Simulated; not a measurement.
# C₂H₆SSi: a spread of methods and bases, part 2 of 2

Gaussian basis; the settings change from run to run. Earlier steps stand in the parts before.

### 6 B97M-V/aug-pcseg-2

Options: density fitting with cc-pVTZ-jkfit.

Input file in.yaml:

```yaml
crystal:
  periodic: [false, false, false]
  atoms:
    - {symbol: Si, position_ang: [-1.270639, 0.286356, -0.407596]}
    - {symbol: C, position_ang: [0.023559, -0.892573, 0.207057]}
    - {symbol: C, position_ang: [1.294698, -0.596838, 0.492836]}
    - {symbol: S, position_ang: [2.120193, 0.930507, 0.378881]}
    - {symbol: H, position_ang: [-2.467571, -0.478668, -0.839377]}
    - {symbol: H, position_ang: [-1.672608, 1.254575, 0.650790]}
    - {symbol: H, position_ang: [-0.764341, 1.084767, -1.560651]}
    - {symbol: H, position_ang: [-0.265846, -1.929665, 0.359176]}
    - {symbol: H, position_ang: [1.977273, -1.362393, 0.855002]}
    - {symbol: H, position_ang: [1.108380, 1.652832, -0.133218]}
basis:
  gaussian: {orbitals: aug-pcseg-2, fitting: {mean_field: cc-pVTZ-jkfit}}
hamiltonian: {xc: {name: B97M-V}}
output: {forces: true}
```

Run with:

```sh
> dft run in.yaml --threads 2 --pin off --events-out ev --progress --plain --max-ram 4352MiB
```

Output:

```text
Functional definition: B97M-V
  name "B97M-V"
  cite "Mardirossian & Head-Gordon, J. Chem. Phys. 142, 074111 (2015) doi:10.1063/1.4907719"
  cite "Becke, J. Chem. Phys. 107, 8554 (1997) doi:10.1063/1.475007"
  cite "Vydrov & Van Voorhis, J. Chem. Phys. 133, 244103 (2010) doi:10.1063/1.3521275"
  # Of w^i u^j: cxij and so on, Table III.
  parameter cx00 = 1.000
  parameter cx01 = 1.308
  parameter cx02 = 1.901
  parameter cx10 = 0.416
  parameter cx11 = 3.070
  parameter css00 = 1.000
  parameter css02 = -1.855
  parameter css10 = -5.668
  parameter css32 = -20.497
  parameter css42 = -20.364
  parameter cos00 = 1.000
  parameter cos01 = 1.573
  parameter cos03 = -6.298
  parameter cos10 = 2.535
  parameter cos32 = -6.427
  parameter b = 6.0
  parameter c = 0.01
  gx(w, u) = cx00 + cx01*u + cx02*u^2 + (cx10 + cx11*u)*w
  gss(w, u) = css00 + css02*u^2 + css10*w + (css32*w^3 + css42*w^4)*u^2
  gos(w, u) = cos00 + cos01*u + cos03*u^3 + cos10*w + cos32*w^3*u^2
  exchange = spin_sum(e_x_unif_s*gx(b97_w, b97_u_x))
  correlation = spin_sum(e_c_pw_mod_same_spin*gss(b97_w, b97_u_same))
      + integral(e_c_pw_mod_opposite_spin*gos(b97_w_opposite, b97_u_opposite)) + vv10(b, c)
580 factors; integrals over basis functions are off by at most 9.1e-1 eV
mean field evaluation 1: about -20866.7958 eV, gradient 7.3e1 eV
mean field evaluation 2: about -20769.9563 eV, gradient 1.7e2 eV
mean field evaluation 4: about -20879.9108 eV, gradient 1.8e1 eV
mean field evaluation 8: about -20880.7347 eV, gradient 3.3e-1 eV
mean field evaluation 16: about -20880.7349 eV, gradient 6.1e-5 eV
mean field -20880.73488983 eV, -767.3528537308 hartree, gradient 2.5e-5 eV, S^2 0.000000; 0 other end points of the search recorded, 0 dependent functions left out
the calculation of the forces begins
reference -20880.73500659 eV, -767.3528580217 hartree; 24, 24 occupied and 306, 306 virtual orbitals, 580 factors
Total energy: -20880.73500659 eV, -767.3528580217 hartree
Atom 0 at    -1.270639     0.286356    -0.407596 Å, force     0.037252    -0.126916     0.024595 eV/Å
Atom 1 at     0.023559    -0.892573     0.207057 Å, force    -0.128799    -0.037642    -0.027593 eV/Å
Atom 2 at     1.294698    -0.596838     0.492836 Å, force     0.108357    -0.206561     0.075140 eV/Å
Atom 3 at     2.120193     0.930507     0.378881 Å, force    -0.067776     0.012069    -0.025210 eV/Å
Atom 4 at    -2.467571    -0.478668    -0.839377 Å, force     0.078900     0.066925     0.032274 eV/Å
Atom 5 at    -1.672608     1.254575     0.650790 Å, force     0.017746    -0.036916    -0.075681 eV/Å
Atom 6 at    -0.764341     1.084767    -1.560651 Å, force    -0.043103    -0.032018     0.070446 eV/Å
Atom 7 at    -0.265846    -1.929665     0.359176 Å, force     0.062579     0.202478    -0.028915 eV/Å
Atom 8 at     1.977273    -1.362393     0.855002 Å, force    -0.136932     0.182431    -0.078815 eV/Å
Atom 9 at     1.108380     1.652832    -0.133218 Å, force     0.071775    -0.023850     0.033760 eV/Å
Dipole moment:     0.036859    -0.129958     0.032722 e Å
```

Run time: 28 s. Hardware: 2 threads of Arm Neoverse V1, shared host; peak memory 0.61 GiB.

Largest force 0.245 eV/Å, dipole 0.67 D.

### 7 B3LYP5/aug-cc-pVTZ

Set apart from the defaults: charge +1, multiplicity 2, restricted open-shell orbitals.

Edit in.yaml of step 6 so:

```diff
@@ -14,4 +14,5 @@
 basis:
-  gaussian: {orbitals: aug-pcseg-2, fitting: {mean_field: cc-pVTZ-jkfit}}
-hamiltonian: {xc: {name: B97M-V}}
-output: {forces: true}
+  gaussian: {orbitals: aug-cc-pVTZ}
+total_charge: 1
+magnetization: {spin_polarized: false, initial_magnetization: 1}
+hamiltonian: {xc: {name: B3LYP5}}
```

Launched as before.

Output:

```text
Functional definition: B3LYP5
  name "B3LYP5"
  cite "Stephens, Devlin, Chabalowski & Frisch, J. Phys. Chem. 98, 11623 (1994) doi:10.1021/j100096a001"
  cite "Becke, Phys. Rev. A 38, 3098 (1988) doi:10.1103/PhysRevA.38.3098"
  cite "Lee, Yang & Parr, Phys. Rev. B 37, 785 (1988) doi:10.1103/PhysRevB.37.785"
  cite "Vosko, Wilk & Nusair, Can. J. Phys. 58, 1200 (1980) doi:10.1139/p80-159"
  parameter a0 = 0.2
  parameter ax = 0.72
  parameter ac = 0.81
  exchange = (1 - a0 - ax)*slater_x + ax*b88_x + a0*exact_x
  correlation = (1 - ac)*vwn5_c + ac*lyp_c
1470 factors; their error is unknown
mean field evaluation 1: about -20852.4360 eV, gradient 8.6e1 eV
mean field evaluation 2: about -20735.0474 eV, gradient 1.8e2 eV
mean field evaluation 4: about -20872.3275 eV, gradient 1.5e1 eV
mean field evaluation 8: about -20873.1353 eV, gradient 3.3e-1 eV
mean field evaluation 16: about -20873.1875 eV, gradient 5.9e-4 eV
mean field evaluation 32: about -20848.3905 eV, gradient 5.9e1 eV
mean field -20873.18751744 eV, -767.0754929114 hartree, gradient 1.2e-5 eV, S^2 0.750000; 2 other end points of the search recorded, 0 dependent functions left out
reference -20873.18780660 eV, -767.0755035376 hartree; 24, 23 occupied and 306, 307 virtual orbitals, 1470 factors
Total energy: -20873.18780660 eV, -767.0755035376 hartree
```

Wall time 30 s (2 threads of Arm Neoverse V1, shared host); peak memory 1.2 GiB.

### 8 SVWN5/aug-pcseg-2

Set apart from the defaults: charge -1, multiplicity 2, atoms shaken by 0.15 Å, the search for lower states set to light.

Input file in.yaml:

```yaml
crystal:
  periodic: [false, false, false]
  atoms:
    - {symbol: Si, position_ang: [-1.236540, 0.388039, -0.541753]}
    - {symbol: C, position_ang: [0.008977, -1.036313, 0.241861]}
    - {symbol: C, position_ang: [1.250120, -0.611606, 0.459064]}
    - {symbol: S, position_ang: [2.052970, 0.745850, 0.513886]}
    - {symbol: H, position_ang: [-2.327499, -0.694527, -0.972674]}
    - {symbol: H, position_ang: [-1.868158, 1.030105, 0.812256]}
    - {symbol: H, position_ang: [-0.794656, 0.889070, -1.544888]}
    - {symbol: H, position_ang: [-0.175712, -1.890943, 0.250298]}
    - {symbol: H, position_ang: [2.013059, -1.404041, 0.859281]}
    - {symbol: H, position_ang: [0.962173, 1.766919, -0.238464]}
basis:
  gaussian: {orbitals: aug-pcseg-2}
total_charge: -1
magnetization: {spin_polarized: true, initial_magnetization: 1}
hamiltonian: {xc: {name: SVWN5}}
scf: {lower_state_search: light}
output: {forces: true}
```

Launched as before.

Output:

```text
Functional definition: SVWN5
  name "SVWN5"
  cite "Dirac, Proc. Camb. Phil. Soc. 26, 376 (1930) doi:10.1017/S0305004100016108"
  cite "Slater, Phys. Rev. 81, 385 (1951) doi:10.1103/PhysRev.81.385"
  cite "Vosko, Wilk & Nusair, Can. J. Phys. 58, 1200 (1980) doi:10.1139/p80-159"
  exchange = slater_x
  correlation = vwn5_c
1434 factors; their error is unknown
mean field evaluation 1: about -20773.1011 eV, gradient 6.1e1 eV
mean field evaluation 2: about -20497.1084 eV, gradient 1.6e2 eV
mean field evaluation 4: about -20790.2516 eV, gradient 2.0e1 eV
mean field evaluation 8: about -20792.7805 eV, gradient 7.8e-1 eV
mean field evaluation 16: about -20792.7444 eV, gradient 1.9e-2 eV
mean field evaluation 32: about -20792.0864 eV, gradient 4.7e0 eV
mean field evaluation 64: about -20792.6315 eV, gradient 7.0e-1 eV
mean field -20792.74435405 eV, -764.1192611830 hartree, gradient 8.5e-6 eV, S^2 0.751013; 10 other end points of the search recorded, 0 dependent functions left out
the calculation of the forces begins
reference -20792.74440782 eV, -764.1192631590 hartree; 25, 24 occupied and 305, 306 virtual orbitals, 1434 factors
Total energy: -20792.74440782 eV, -764.1192631590 hartree
Atom 0 at    -1.236540     0.388039    -0.541753 Å, force    -3.306912    -6.919264    10.174505 eV/Å
Atom 1 at     0.008977    -1.036313     0.241861 Å, force     1.530545    15.702575    -1.823089 eV/Å
Atom 2 at     1.250120    -0.611606     0.459064 Å, force    -0.000543    -5.091961     1.396330 eV/Å
Atom 3 at     2.052970     0.745850     0.513886 Å, force     1.901796     4.932288    -0.417072 eV/Å
Atom 4 at    -2.327499    -0.694527    -0.972674 Å, force     0.237349     0.892468     0.028086 eV/Å
Atom 5 at    -1.868158     1.030105     0.812256 Å, force     0.596700    -0.092962    -1.691957 eV/Å
Atom 6 at    -0.794656     0.889070    -1.544888 Å, force     3.173734     4.301869    -7.700333 eV/Å
Atom 7 at    -0.175712    -1.890943     0.250298 Å, force    -3.315661   -13.683162     0.198881 eV/Å
Atom 8 at     2.013059    -1.404041     0.859281 Å, force    -1.098250     0.599904    -0.631379 eV/Å
Atom 9 at     0.962173     1.766919    -0.238464 Å, force     0.281242    -0.641754     0.466029 eV/Å
Dipole moment:     0.477649    -1.067954     0.471250 e Å
```

Run time: 43 s. Hardware: 2 threads of Arm Neoverse V1, shared host; peak memory 1.6 GiB.

Largest force 15.882 eV/Å, ⟨S²⟩ 0.751.

### 9 PBE0-DH/def2-mTZVP

Options: the search for lower states set to off.

Input file in.yaml:

```yaml
crystal:
  periodic: [false, false, false]
  atoms:
    - {symbol: Si, position_ang: [-1.270639, 0.286356, -0.407596]}
    - {symbol: C, position_ang: [0.023559, -0.892573, 0.207057]}
    - {symbol: C, position_ang: [1.294698, -0.596838, 0.492836]}
    - {symbol: S, position_ang: [2.120193, 0.930507, 0.378881]}
    - {symbol: H, position_ang: [-2.467571, -0.478668, -0.839377]}
    - {symbol: H, position_ang: [-1.672608, 1.254575, 0.650790]}
    - {symbol: H, position_ang: [-0.764341, 1.084767, -1.560651]}
    - {symbol: H, position_ang: [-0.265846, -1.929665, 0.359176]}
    - {symbol: H, position_ang: [1.977273, -1.362393, 0.855002]}
    - {symbol: H, position_ang: [1.108380, 1.652832, -0.133218]}
basis:
  gaussian: {orbitals: def2-mTZVP}
hamiltonian: {xc: {name: PBE0-DH}}
scf: {lower_state_search: off}
output: {forces: true}
```

Launched as before.

Output:

```text
Functional definition: PBE0-DH
  name "PBE0-DH"
  cite "Brémond & Adamo, J. Chem. Phys. 135, 024106 (2011) doi:10.1063/1.3604569"
  cite "Perdew, Burke & Ernzerhof, Phys. Rev. Lett. 77, 3865 (1996) doi:10.1103/PhysRevLett.77.3865"
  parameter a = 1/2
  parameter c = 1/8
  exchange = (1 - a)*pbe_x + a*exact_x
  correlation = (1 - c)*pbe_c + c*(mp2_os + mp2_ss)
these checks for a lower state are left out or cut short: starts, cluster_reference, orbital_swaps, neighbouring_geometries, increment
943 factors; integrals over basis functions are off by at most 1.1e-3 eV
mean field evaluation 1: about -20866.7403 eV, gradient 4.2e1 eV
mean field evaluation 2: about -20866.7390 eV, gradient 4.2e1 eV
mean field evaluation 4: about -20871.0541 eV, gradient 3.3e0 eV
mean field evaluation 8: about -20871.0913 eV, gradient 1.3e-1 eV
mean field evaluation 16: about -20871.0914 eV, gradient 1.7e-5 eV
mean field -20871.09139161 eV, -766.9984617080 hartree, gradient 2.6e-6 eV, S^2 0.000000; 0 other end points of the search recorded, 0 dependent functions left out
12 core orbitals not correlated: weight in the atoms' cores, before any rotation towards them, 1.000 or more for the frozen orbitals, at most 0.000 for the correlated occupied ones
reference -20871.09141217 eV, -766.9984624634 hartree; 12, 12 occupied and 76, 76 virtual orbitals, 943 factors
second order -16.45984241 eV of doubles, -0.00000000 eV of singles
the calculation of the forces begins
Total energy: -20873.14889247 eV, -767.0740734699 hartree
Atom 0 at    -1.270639     0.286356    -0.407596 Å, force    -0.143334     0.058875    -0.054390 eV/Å
Atom 1 at     0.023559    -0.892573     0.207057 Å, force     0.173767    -0.077834     0.067089 eV/Å
Atom 2 at     1.294698    -0.596838     0.492836 Å, force    -0.187601    -0.363481     0.021273 eV/Å
Atom 3 at     2.120193     0.930507     0.378881 Å, force     0.208725     0.204221     0.022621 eV/Å
Atom 4 at    -2.467571    -0.478668    -0.839377 Å, force     0.065737     0.041896     0.025483 eV/Å
Atom 5 at    -1.672608     1.254575     0.650790 Å, force     0.021437    -0.050881    -0.063785 eV/Å
Atom 6 at    -0.764341     1.084767    -1.560651 Å, force    -0.034766    -0.047740     0.070035 eV/Å
Atom 7 at    -0.265846    -1.929665     0.359176 Å, force     0.042416     0.118723    -0.016927 eV/Å
Atom 8 at     1.977273    -1.362393     0.855002 Å, force    -0.109629     0.084369    -0.047620 eV/Å
Atom 9 at     1.108380     1.652832    -0.133218 Å, force    -0.036751     0.031852    -0.023778 eV/Å
Dipole moment:    -0.053121    -0.115052     0.003704 e Å
Checks for a lower state left out: starts, cluster_reference, orbital_swaps, neighbouring_geometries, increment
```

Wall time 6 s (2 threads of Arm Neoverse V1, shared host).

Largest force 0.410 eV/Å, dipole 0.61 D.

### 10 The runs in one table

| level | charge | multiplicity | geometry | functions | energy (eV) | time |
| --- | --- | --- | --- | --- | --- | --- |
| B97/aug-cc-pVDZ | 1 | 2 | shaken | 154 | -20871.133 | 55 s |
| RPA/6-31G | 1 | 2 | relaxed | 56 | -20831.441 | 1.1 s |
| r2SCAN50/ANO-RCC-VTZP | 1 | 2 | scaled | 212 | -20917.020 | 3.1 min |
| B97/x2c-TZVPPall | 0 | 1 | relaxed | 230 | -20929.293 | 6 s |
| B97M-V/aug-pcseg-2 | 0 | 1 | relaxed | 330 | -20880.735 | 28 s |
| B3LYP5/aug-cc-pVTZ | 1 | 2 | relaxed | 330 | -20873.188 | 30 s |
| SVWN5/aug-pcseg-2 | -1 | 2 | shaken | 330 | -20792.744 | 43 s |
| PBE0-DH/def2-mTZVP | 0 | 1 | relaxed | 100 | -20873.149 | 6 s |

### 11 What came out

This closing draws on all 2 parts.

| quantity | value |
| --- | --- |
| runs | 8 |
| quickest | RPA/6-31G, 1.1 s |
| slowest | r2SCAN50/ANO-RCC-VTZP, 3.1 min |
| spread of total energies, same state and geometry | 56.1 eV |
| dipole, same state and geometry | 0.54 to 0.67 D |

In words: Run time spans a factor of 176, from RPA/6-31G to r2SCAN50/ANO-RCC-VTZP. The jobs differ in tasks and options as well as level. The totals spread over 56 eV; they can't be compared across methods or bases. Some of these runs are scalar-relativistic and others not, which shifts the totals of all-electron atoms past neon by eV; core potentials, where a basis has them, take the core out of the total altogether. At the PBE0-D4/def2-TZVP geometry and in the same state, runs without warnings or point charges leave forces up to 0.41 eV/Å (PBE0-DH/def2-mTZVP). At that geometry and state the dipole changes by 24 % between the lowest and highest value.
